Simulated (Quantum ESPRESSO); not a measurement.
Crystal: SiGe.

```
Ge Si
1.0
     3.90445    0.00000    0.00000
    -1.95223    3.38135    0.00000
     0.00000    0.00000    6.45078
Ge Si
2 2
Direct
  0.33333 0.66667 0.00039
  0.66667 0.33333 0.50039
  0.33333 0.66667 0.37461
  0.66667 0.33333 0.87461
```

The cell comes from a database or a generator and needn't be the stable form of this composition.

- Program: Quantum ESPRESSO 7.5
- Task: single point
- Functional: PBE
- Potentials or basis: SSSP 1.3 efficiency PBE
- Cutoff: 748 eV
- Density cutoff: 5987 eV
- k mesh: 8 × 8 × 4
- Occupations: fermi-dirac, width 0.05 eV
- Spin: no spin polarisation

On this cell: pressure 2.2 GPa; largest force 0.016 eV/Å; band gap on the k mesh 0.45 eV, indirect (least direct gap 0.47 eV).

The same run follows on a disturbed copy (atoms moved at random, drawn with an rms of 0.05 Å):

```
CELL_PARAMETERS angstrom
3.90445 0.00000 0.00000
-1.95223 3.38135 0.00000
0.00000 0.00000 6.45078
ATOMIC_POSITIONS crystal
Ge 0.31957 0.65814 0.99463
Ge 0.65696 0.32874 0.50129
Si 0.34568 0.67279 0.37556
Si 0.68622 0.33975 0.86965
```

**Question.** What changes?

**Answer.** The energy moves by +32.9 meV/atom; pressure 2.6 GPa; largest force 1.630 eV/Å; band gap on the k mesh 0.24 eV, indirect (least direct gap 0.31 eV).

Forces in eV/Å, atoms in the order of the input:
```
Ge   1.374  0.727  0.490
Ge   0.756  0.411 -0.255
Si  -0.760 -0.422 -0.400
Si  -1.370 -0.716  0.165
```

Stress tensor (GPa, compression positive):
```
3.11 0.70 2.06
0.70 2.47 1.09
2.06 1.09 2.23
```

A k mesh can miss the band edges.

Run times: of two timed runs behind this (PBE single point; inputs of 4 atoms), the shorter took 75 s of wall time and the longer 4.1 min, on one thread of Arm Neoverse V1. Launch command of the longer: `OMP_NUM_THREADS=1 pw.x -in pw.in > pw.out`. The hosts were shared, so the times are rough.
